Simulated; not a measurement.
# YSe: single points about a listed cell

Aim: see how energy, forces, stress and gap of YSe answer to moves of single atoms, further strains and shifts, swapped elements. Nothing is relaxed unless a step says so.

Computed with an electronic-structure code (DFT PBE, scalar-relativistic, plane waves, PAW, unless a step's input says otherwise).

### Step 1. The structure to begin with

The structure is cubic, space group Fm-3m (No. 225). The conventional cell has a = 5.750 Å, b = 5.750 Å, c = 5.750 Å, α = 90.00°, β = 90.00°, γ = 90.00°. Y (site symmetry m-3m) is surrounded by 6 Se at 2.88 Å. Around Se (site symmetry m-3m) lie 6 Y at 2.88 Å.

Coordinates:

```cif
data_structure
_symmetry_space_group_name_H-M 'Fm-3m'
_symmetry_Int_Tables_number 225
_cell_length_a 5.7500
_cell_length_b 5.7500
_cell_length_c 5.7500
_cell_angle_alpha 90.000
_cell_angle_beta 90.000
_cell_angle_gamma 90.000
_cell_volume 190.11
loop_
_atom_site_label
_atom_site_type_symbol
_atom_site_symmetry_multiplicity
_atom_site_Wyckoff_symbol
_atom_site_fract_x
_atom_site_fract_y
_atom_site_fract_z
_atom_site_occupancy
Y1 Y 4 a 0.00000 0.00000 0.00000 1
Se1 Se 4 b 0.50000 0.00000 0.00000 1
```

The structure comes from the Crystallography Open Database.

### Step 2. A change within a subgroup

The change: strain xx, yy, zz, yz, xz, xy = +0.3, -5.7, -5.7, +0.0, +0.0, +0.0 %.

File input.yaml:

```yaml
crystal:
  lattice:
    - [0.0, 2.71241875, 2.71241875]
    - [2.88491875, 0.0, 2.71241875]
    - [2.88491875, 2.71241875, 0.0]
  atoms:
    - { symbol: "Y", position: [0.0, 0.0, 0.0] }
    - { symbol: Se, position: [0.5, 0.5, 0.5] }
basis:
  ecutwfc: 420
kpoints:
  mp_grid: { grid: [12, 12, 12] }
hamiltonian:
  xc: pbe
scf:
  occupations: { method: gaussian, width: 0.1 }
output:
  forces: true
  stress: true
  eigenvalues: true
```

What it wrote, cut to the lines that bear on the results:

```text
Warning: RAYON_NUM_THREADS=1 ignored (pool sized by the plan → 1); use --threads N
[...]
Pseudopotentials: kind: paw
Pseudopotential: Y, paw, valence charge 11, recommended cutoff 420 eV (normal), Y.paw
Pseudopotential: Se, paw, valence charge 16, recommended cutoff 420 eV (normal), Se.paw
Functional definition: PBE
[...]
Crystal: 2 atoms, lattice volume = 42.450 Å³
Basis set: ecut = 420 eV, 853 PW (Γ), exchange–correlation on 54×54×54 points (8 copies of the dense FFT grid, shifted against one another)
Bands: 18, of which v1, the nominal top of the filled ones, is band 14 counted from 1 (13 counted from 0)
Symmetry: 16 space group operations
Space group: I4/mmm (ITA 139), of the structure as read, at distance tolerance 3.5e-5 Å
k-points: 163 of 1728
[...]
SCF iter   1: F=—  HF=-9321.021447 eV  |F-HF|=—  |Δ(HF+E_count)|=         —  Δρ=7.88e-4  dr2=2.18e-4  ethr=1.77e-3  ⟨swp⟩=5.6  Hψ=14011  notcnv=0
[...]
SCF iter   6: F=-9321.020867 eV  HF=-9321.020867 eV  |F-HF|=4.05e-9  |Δ(HF+E_count)|=   1.85e-7  Δρ=5.10e-6  dr2=5.92e-9  ethr=3.70e-10  ⟨swp⟩=3.7  Hψ=11968  notcnv=0
[...]
SCF converged after 6 iterations
Free energy (F): -9321.020867 eV
[...]
E sigma→0 (E₀):  -9321.018941 eV
Entropy (-TS):   -0.003853 eV (-1.926 meV/atom)
Fermi energy:    14.360716 eV
[...]
--- Forces (eV/Å), atoms counted from 1 ---
  atom   1  Y      0.00000000    -0.00000000     0.00000000
  atom   2  Se     0.00000000    -0.00000000    -0.00000000
[...]
--- Stress (GPa, compression-positive) ---
        2.549749       0.000000      -0.000000
        0.000000      19.388304      -0.000000
       -0.000000       0.000000      19.388304
  P = ⅓ Tr σ = 13.7755 GPa (137.755 kbar)
--- Band table (eV; the first three rows and the last of 163) ---
  k-point 0: bands = ["-34.6994", "-34.6859", "-34.6820", "-34.6820", "-34.6686", "-28.9266", "-8.9328", "-8.9328", "-8.9148", "-1.1664", "11.2687", "11.4892", "11.4892", "13.7047", "14.2888", "14.2888", "14.5120", "15.1558"]
[...]
```

It took 9.6 s on 1 thread of an Arm CPU, shared host; peak memory 0.39 GiB.

### Step 3. Substitution of an element, cell strained: Se → Te, first probe

The change: Te takes all sites of Se, and lengths are scaled by 1.035 as a first guess of the size; strain xx, yy, zz, yz, xz, xy = -0.8, -0.8, -0.8, +0.0, +0.0, +0.0 %.

File input.yaml:

```yaml
crystal:
  lattice:
    - [0.0, 2.9527583258, 2.9527583258]
    - [2.9527583258, 0.0, 2.9527583258]
    - [2.9527583258, 2.9527583258, 0.0]
  atoms:
    - { symbol: "Y", position: [0.0, 0.0, 0.0] }
    - { symbol: Te, position: [0.5, 0.5, 0.5] }
basis:
  ecutwfc: 420
kpoints:
  mp_grid: { grid: [6, 6, 6] }
hamiltonian:
  xc: pbe
scf:
  occupations: { method: gaussian, width: 0.1 }
output:
  forces: true
  stress: true
  eigenvalues: true
```

What it wrote, cut to the lines that bear on the results:

```text
[...]
SCF converged after 6 iterations
Free energy (F): -10831.059967 eV
[...]
E sigma→0 (E₀):  -10831.057469 eV
Entropy (-TS):   -0.004996 eV (-2.498 meV/atom)
Fermi energy:    13.755379 eV
[...]
--- Forces (eV/Å), atoms counted from 1 ---
  atom   1  Y     -0.00000000     0.00000000    -0.00000000
  atom   2  Te     0.00000000    -0.00000000    -0.00000000
[...]
--- Stress (GPa, compression-positive) ---
       10.819396       0.000000      -0.000000
        0.000000      10.819396      -0.000000
       -0.000000      -0.000000      10.819396
  P = ⅓ Tr σ = 10.8194 GPa (108.194 kbar)
--- Band table (eV; the first three rows and the last of 16) ---
  k-point 0: bands = ["-29.7687", "-24.2036", "-24.2036", "-24.1679", "-24.1679", "-24.1679", "-9.8054", "-9.8054", "-9.8054", "0.1127", "11.6331", "11.6331", "11.6331", "13.3703", "13.3703", "13.3703", "14.0985", "14.0985"]
[...]
```

Wall time 1.8 s (1 thread of an Arm CPU, shared host); peak memory 0.29 GiB.

### Step 4. Substitution of an element, cell strained: Se → Te

Changes to input.yaml since step 3:

```diff
@@ -11,3 +11,3 @@
 kpoints:
-  mp_grid: { grid: [6, 6, 6] }
+  mp_grid: { grid: [12, 12, 12] }
 hamiltonian:
@@ -20 +20,2 @@
   eigenvalues: true
+  populations: true
```

What it wrote, cut to the lines that bear on the results:

```text
Warning: RAYON_NUM_THREADS=1 ignored (pool sized by the plan → 1); use --threads N
[...]
[... 2 set-up lines as earlier in the session ...]
Pseudopotential: Te, paw, valence charge 16, recommended cutoff 420 eV (normal), Te.paw
[... 1 set-up line as earlier in the session ...]
[...]
Crystal: 2 atoms, lattice volume = 51.489 Å³
Basis set: ecut = 420 eV, 965 PW (Γ), exchange–correlation on 60×60×60 points (8 copies of the dense FFT grid, shifted against one another)
Bands: 18, of which v1, the nominal top of the filled ones, is band 14 counted from 1 (13 counted from 0)
Symmetry: 48 space group operations
Space group: Fm-3m (ITA 225), of the structure as read, at distance tolerance 3.7e-5 Å
k-points: 72 of 1728
[...]
SCF iter   1: F=—  HF=-10831.061103 eV  |F-HF|=—  |Δ(HF+E_count)|=         —  Δρ=1.27e-3  dr2=1.22e-3  ethr=1.77e-3  ⟨swp⟩=5.6  Hψ=6545  notcnv=0
[...]
SCF converged after 6 iterations
Free energy (F): -10831.059706 eV
[...]
E sigma→0 (E₀):  -10831.058270 eV
Entropy (-TS):   -0.002872 eV (-1.436 meV/atom)
Fermi energy:    13.733194 eV
[...]
--- Forces (eV/Å), atoms counted from 1 ---
  atom   1  Y     -0.00000000     0.00000000    -0.00000000
  atom   2  Te     0.00000000    -0.00000000    -0.00000000
[...]
--- Stress (GPa, compression-positive) ---
       10.746220      -0.000000       0.000000
        0.000000      10.746220       0.000000
        0.000000      -0.000000      10.746220
  P = ⅓ Tr σ = 10.7462 GPa (107.462 kbar)
--- Band table (eV; the first three rows and the last of 72) ---
  k-point 0: bands = ["-29.7601", "-24.2189", "-24.2189", "-24.1833", "-24.1833", "-24.1833", "-9.7974", "-9.7974", "-9.7974", "0.1061", "11.6268", "11.6268", "11.6268", "13.3726", "13.3726", "13.3726", "14.1010", "14.1010"]
[...]
--- Löwdin populations: 2 sites ---
  site symbol       q [e]
     0      Y     10.9525
     1     Te     15.9634
  spilling = 0.003115 (of n_electrons = 27.000000)
```

Run time: 7 s. Hardware: 1 thread of an Arm CPU, shared host; peak memory 0.34 GiB.

By site:

| atom | Löwdin electrons |
| --- | --- |
| Y1 | 10.95 |
| Te2 | 15.96 |

### Step 5. One element swapped, cell strained: Se → Te, first probe

What differs from the listed cell: Te takes all sites of Se, and lengths are scaled by 1.035 as a first guess of the size; strain xx, yy, zz, yz, xz, xy = +3.7, +3.7, +3.7, +0.0, +0.0, +0.0 %.

File input.yaml:

```yaml
crystal:
  lattice:
    - [0.0, 3.0844984677, 3.0844984677]
    - [3.0844984677, 0.0, 3.0844984677]
    - [3.0844984677, 3.0844984677, 0.0]
  atoms:
    - { symbol: "Y", position: [0.0, 0.0, 0.0] }
    - { symbol: Te, position: [0.5, 0.5, 0.5] }
basis:
  ecutwfc: 420
kpoints:
  mp_grid: { grid: [6, 6, 6] }
hamiltonian:
  xc: pbe
scf:
  occupations: { method: gaussian, width: 0.1 }
output:
  forces: true
  stress: true
  eigenvalues: true
```

What it wrote, cut to the lines that bear on the results:

```text
Warning: RAYON_NUM_THREADS=1 ignored (pool sized by the plan → 1); use --threads N
[...]
[... 4 set-up lines as earlier in the session ...]
[...]
Crystal: 2 atoms, lattice volume = 58.693 Å³
Basis set: ecut = 420 eV, 1139 PW (Γ), exchange–correlation on 60×60×60 points (8 copies of the dense FFT grid, shifted against one another)
Bands: 18, of which v1, the nominal top of the filled ones, is band 14 counted from 1 (13 counted from 0)
[... 1 set-up line as earlier in the session ...]
Space group: Fm-3m (ITA 225), of the structure as read, at distance tolerance 3.9e-5 Å
k-points: 16 of 216
[...]
SCF iter   1: F=—  HF=-10831.277881 eV  |F-HF|=—  |Δ(HF+E_count)|=         —  Δρ=1.10e-3  dr2=8.21e-4  ethr=1.77e-3  ⟨swp⟩=5.6  Hψ=1444  notcnv=0
[...]
SCF iter   6: F=-10831.276900 eV  HF=-10831.276900 eV  |F-HF|=1.19e-9  |Δ(HF+E_count)|=   5.13e-8  Δρ=3.11e-6  dr2=3.48e-9  ethr=3.70e-10  ⟨swp⟩=6.3  Hψ=1233  notcnv=0
[...]
SCF converged after 6 iterations
Free energy (F): -10831.276900 eV
[...]
E sigma→0 (E₀):  -10831.274746 eV
Entropy (-TS):   -0.004308 eV (-2.154 meV/atom)
Fermi energy:    11.900672 eV
[...]
--- Forces (eV/Å), atoms counted from 1 ---
  atom   1  Y     -0.00000000     0.00000000    -0.00000000
  atom   2  Te     0.00000000    -0.00000000    -0.00000000
[...]
--- Stress (GPa, compression-positive) ---
        0.013293      -0.000000       0.000000
       -0.000000       0.013293       0.000000
        0.000000       0.000000       0.013293
  P = ⅓ Tr σ = 0.0133 GPa (0.133 kbar)
--- Band table (eV; the first three rows and the last of 16) ---
  k-point 0: bands = ["-32.0479", "-25.9922", "-25.9922", "-25.9669", "-25.9669", "-25.9669", "-12.0348", "-12.0348", "-12.0348", "-1.2788", "9.6018", "9.6018", "9.6018", "11.6174", "11.6174", "11.6174", "12.1781", "12.1781"]
[...]
```

Run time: 1.9 s. Hardware: 1 thread of an Arm CPU, shared host; peak memory 0.3 GiB.

### Step 6. Substitution of an element, cell strained: Se → Te

Changes to input.yaml since step 5:

```diff
@@ -11,3 +11,3 @@
 kpoints:
-  mp_grid: { grid: [6, 6, 6] }
+  mp_grid: { grid: [12, 12, 12] }
 hamiltonian:
```

What it wrote, cut to the lines that bear on the results:

```text
Warning: RAYON_NUM_THREADS=1 ignored (pool sized by the plan → 1); use --threads N
[...]
[... 4 set-up lines as earlier in the session ...]
[...]
Crystal: 2 atoms, lattice volume = 58.693 Å³
Basis set: ecut = 420 eV, 1139 PW (Γ), exchange–correlation on 60×60×60 points (8 copies of the dense FFT grid, shifted against one another)
Bands: 18, of which v1, the nominal top of the filled ones, is band 14 counted from 1 (13 counted from 0)
[... 2 set-up lines as earlier in the session ...]
k-points: 72 of 1728
[...]
SCF iter   1: F=—  HF=-10831.275413 eV  |F-HF|=—  |Δ(HF+E_count)|=         —  Δρ=1.16e-3  dr2=1.11e-3  ethr=1.77e-3  ⟨swp⟩=5.8  Hψ=6511  notcnv=0
[...]
SCF iter   7: F=-10831.274225 eV  HF=-10831.274225 eV  |F-HF|=2.46e-8  |Δ(HF+E_count)|=   9.52e-8  Δρ=6.69e-6  dr2=1.58e-8  ethr=3.70e-10  ⟨swp⟩=5.5  Hψ=4927  notcnv=0
[...]
SCF converged after 7 iterations
Free energy (F): -10831.274225 eV
[...]
E sigma→0 (E₀):  -10831.272479 eV
Entropy (-TS):   -0.003491 eV (-1.746 meV/atom)
Fermi energy:    11.886385 eV
[...]
--- Forces (eV/Å), atoms counted from 1 ---
  atom   1  Y     -0.00000000     0.00000000     0.00000000
  atom   2  Te     0.00000000    -0.00000000     0.00000000
[...]
--- Stress (GPa, compression-positive) ---
       -0.024793       0.000000       0.000000
       -0.000000      -0.024793      -0.000000
        0.000000       0.000000      -0.024793
  P = ⅓ Tr σ = -0.0248 GPa (-0.248 kbar)
--- Band table (eV; the first three rows and the last of 72) ---
  k-point 0: bands = ["-32.0381", "-26.0048", "-26.0048", "-25.9796", "-25.9796", "-25.9796", "-12.0258", "-12.0258", "-12.0258", "-1.2847", "9.5964", "9.5964", "9.5964", "11.6204", "11.6204", "11.6204", "12.1815", "12.1815"]
[...]
```

It took 6.3 s on 1 thread of an Arm CPU, shared host; peak memory 0.36 GiB.

### Step 7. One atom moved

What differs from the listed cell: atom 1 (Y) moved by 0.09 Å.

File input.yaml:

```yaml
crystal:
  lattice:
    - [0.0, 2.875, 2.875]
    - [2.875, 0.0, 2.875]
    - [2.875, 2.875, 0.0]
  atoms:
    - { symbol: "Y", position: [-0.0156521739, 0.0156521739, 0.0156521739] }
    - { symbol: Se, position: [0.5, 0.5, 0.5] }
basis:
  ecutwfc: 420
kpoints:
  mp_grid: { grid: [12, 12, 12] }
hamiltonian:
  xc: pbe
scf:
  occupations: { method: gaussian, width: 0.1 }
output:
  forces: true
  stress: true
  eigenvalues: true
```

What it wrote, cut to the lines that bear on the results:

```text
Warning: RAYON_NUM_THREADS=1 ignored (pool sized by the plan → 1); use --threads N
[...]
[... 4 set-up lines as earlier in the session ...]
[...]
Crystal: 2 atoms, lattice volume = 47.527 Å³
Basis set: ecut = 420 eV, 941 PW (Γ), exchange–correlation on 60×60×60 points (8 copies of the dense FFT grid, shifted against one another)
Bands: 18, of which v1, the nominal top of the filled ones, is band 14 counted from 1 (13 counted from 0)
Symmetry: 8 space group operations
Space group: I4mm (ITA 107), of the structure as read, at distance tolerance 3.6e-5 Å
k-points: 163 of 1728 (time reversal used)
[...]
SCF iter   1: F=—  HF=-9321.286264 eV  |F-HF|=—  |Δ(HF+E_count)|=         —  Δρ=5.99e-4  dr2=7.81e-5  ethr=1.77e-3  ⟨swp⟩=5.9  Hψ=13597  notcnv=0
[...]
SCF iter   6: F=-9321.285636 eV  HF=-9321.285636 eV  |F-HF|=2.03e-9  |Δ(HF+E_count)|=   5.26e-8  Δρ=3.88e-6  dr2=8.08e-9  ethr=3.70e-10  ⟨swp⟩=4.9  Hψ=9754  notcnv=0
[...]
SCF converged after 6 iterations
Free energy (F): -9321.285636 eV
[...]
E sigma→0 (E₀):  -9321.284078 eV
Entropy (-TS):   -0.003117 eV (-1.558 meV/atom)
Fermi energy:    12.746426 eV
[...]
--- Forces (eV/Å), atoms counted from 1 ---
  atom   1  Y     -0.58352947    -0.00000000     0.00000000
  atom   2  Se     0.58357476    -0.00000000    -0.00000000
[...]
--- Stress (GPa, compression-positive) ---
        1.768165       0.000000       0.000000
        0.000000       0.751919       0.000000
        0.000000       0.000000       0.751919
  P = ⅓ Tr σ = 1.0907 GPa (10.907 kbar)
--- Band table (eV; the first three rows and the last of 163) ---
  k-point 0: bands = ["-36.3023", "-36.3018", "-36.2912", "-36.2907", "-36.2907", "-30.9442", "-10.9192", "-10.9128", "-10.9128", "-2.4196", "9.6508", "9.6599", "9.6599", "12.5413", "12.5750", "12.5750", "13.3041", "13.3649"]
[...]
```

It took 19 s on 1 thread of an Arm CPU, shared host; peak memory 0.43 GiB.

### Step 8. One element swapped, cell strained: Se → S, first probe

The change: S takes all sites of Se, and lengths are scaled by 0.971 as a first guess of the size; strain xx, yy, zz, yz, xz, xy = +1.6, +1.6, +1.6, +0.0, +0.0, +0.0 %.

File input.yaml:

```yaml
crystal:
  lattice:
    - [0.0, 2.8350243306, 2.8350243306]
    - [2.8350243306, 0.0, 2.8350243306]
    - [2.8350243306, 2.8350243306, 0.0]
  atoms:
    - { symbol: "Y", position: [0.0, 0.0, 0.0] }
    - { symbol: S, position: [0.5, 0.5, 0.5] }
basis:
  ecutwfc: 420
kpoints:
  mp_grid: { grid: [6, 6, 6] }
hamiltonian:
  xc: pbe
scf:
  occupations: { method: gaussian, width: 0.1 }
output:
  forces: true
  stress: true
  eigenvalues: true
```

What it wrote, cut to the lines that bear on the results:

```text
[...]
SCF converged after 8 iterations
Free energy (F): -4754.752079 eV
[...]
E sigma→0 (E₀):  -4754.751234 eV
Entropy (-TS):   -0.001690 eV (-0.845 meV/atom)
Fermi energy:    11.324127 eV
[...]
--- Forces (eV/Å), atoms counted from 1 ---
  atom   1  Y     -0.00000000     0.00000000     0.00000000
  atom   2  S      0.00000000     0.00000000    -0.00000000
[...]
--- Stress (GPa, compression-positive) ---
       -6.064538       0.000000      -0.000000
        0.000000      -6.064538       0.000000
       -0.000000       0.000000      -6.064538
  P = ⅓ Tr σ = -6.0645 GPa (-60.645 kbar)
--- Band table (eV; the first three rows and the last of 16) ---
  k-point 0: bands = ["-32.5079", "-12.4351", "-12.4351", "-12.4351", "-3.6070", "7.7578", "7.7578", "7.7578", "11.1076", "11.1076", "11.1076", "11.8423", "11.8437"]
[...]
```

Run time: 1.7 s. Hardware: 1 thread of an Arm CPU, shared host; peak memory 0.28 GiB.

### Step 9. Substitution of an element, cell strained: Se → S

Changes to input.yaml since step 8:

```diff
@@ -11,3 +11,3 @@
 kpoints:
-  mp_grid: { grid: [6, 6, 6] }
+  mp_grid: { grid: [12, 12, 12] }
 hamiltonian:
```

What it wrote, cut to the lines that bear on the results:

```text
Warning: RAYON_NUM_THREADS=1 ignored (pool sized by the plan → 1); use --threads N
[...]
[... 2 set-up lines as earlier in the session ...]
Pseudopotential: S, paw, valence charge 6, recommended cutoff 420 eV (normal), S.paw
[... 1 set-up line as earlier in the session ...]
[...]
Crystal: 2 atoms, lattice volume = 45.572 Å³
Basis set: ecut = 420 eV, 893 PW (Γ), exchange–correlation on 54×54×54 points (8 copies of the dense FFT grid, shifted against one another)
Bands: 13, of which v1, the nominal top of the filled ones, is band 9 counted from 1 (8 counted from 0)
[... 1 set-up line as earlier in the session ...]
Space group: Fm-3m (ITA 225), of the structure as read, at distance tolerance 3.6e-5 Å
k-points: 72 of 1728
[...]
SCF iter   1: F=—  HF=-4754.732167 eV  |F-HF|=—  |Δ(HF+E_count)|=         —  Δρ=7.86e-4  dr2=1.47e-4  ethr=1.77e-3  ⟨swp⟩=5.7  Hψ=5081  notcnv=0
[...]
the search or the solves at the SCF's close seem to have found levels that the self-consistency loop had missed (the run counts 1). By its estimate they hold under 1e-12 electrons; where the run keeps them, the occupations were computed again with them
[...]
SCF converged after 8 iterations
Free energy (F): -4754.729914 eV
[...]
E sigma→0 (E₀):  -4754.727995 eV
Entropy (-TS):   -0.003836 eV (-1.918 meV/atom)
Fermi energy:    11.266232 eV
[...]
--- Forces (eV/Å), atoms counted from 1 ---
  atom   1  Y     -0.00000000    -0.00000000     0.00000000
  atom   2  S      0.00000000     0.00000000     0.00000000
[...]
--- Stress (GPa, compression-positive) ---
       -6.021272       0.000000      -0.000000
        0.000000      -6.021272      -0.000000
       -0.000000       0.000000      -6.021272
  P = ⅓ Tr σ = -6.0213 GPa (-60.213 kbar)
--- Band table (eV; the first three rows and the last of 72) ---
  k-point 0: bands = ["-32.4993", "-12.4274", "-12.4274", "-12.4274", "-3.6111", "7.7538", "7.7538", "7.7538", "11.1101", "11.1101", "11.1101", "11.8417", "11.8465"]
[...]
```

It took 5.2 s on 1 thread of an Arm CPU, shared host; peak memory 0.32 GiB.

### Step 10. Results

| step | case | energy (meV/atom) | pressure (GPa) | largest force (eV/Å) | gap on the mesh (eV) |
| --- | --- | --- | --- | --- | --- |
|  | listed cell, run earlier | 0 | 0.8 | 0.00 | 0.00 |
| 2 | a change within a subgroup | +145.6 | 13.8 | 0.00 | 0.00 |
| 4 | substitution of an element, cell strained: Se → Te | n/a | 10.7 | 0.00 | 0.00 |
| 6 | substitution of an element, cell strained: Se → Te | n/a | 0.0 | 0.00 | 0.00 |
| 7 | one atom moved | +13.1 | 1.1 | 0.58 | 0.00 |
| 9 | substitution of an element, cell strained: Se → S | n/a | -6.0 | 0.00 | 0.00 |

Energies are counted from the listed cell, with the smearing taken to zero. Other atoms or functionals have another zero of energy (n/a). A gap of 0.00 means none on the mesh at this level.

In words: At the listed geometry the pressure is 0.8 GPa and the largest force 0.00 eV/Å: close to this functional's equilibrium. No comparable point lies below the listed cell. The costliest is step 2, at 146 meV/atom. Among the distorted cells of the listed formula and level the largest force, 0.58 eV/Å, comes in step 7, shared by 2 atoms. The distorted cells of the listed formula and level show no gap on the mesh. The runs treat Te without spin-orbit coupling. The final runs have no spin polarisation, so no magnetic state was tried and one may lie lower.
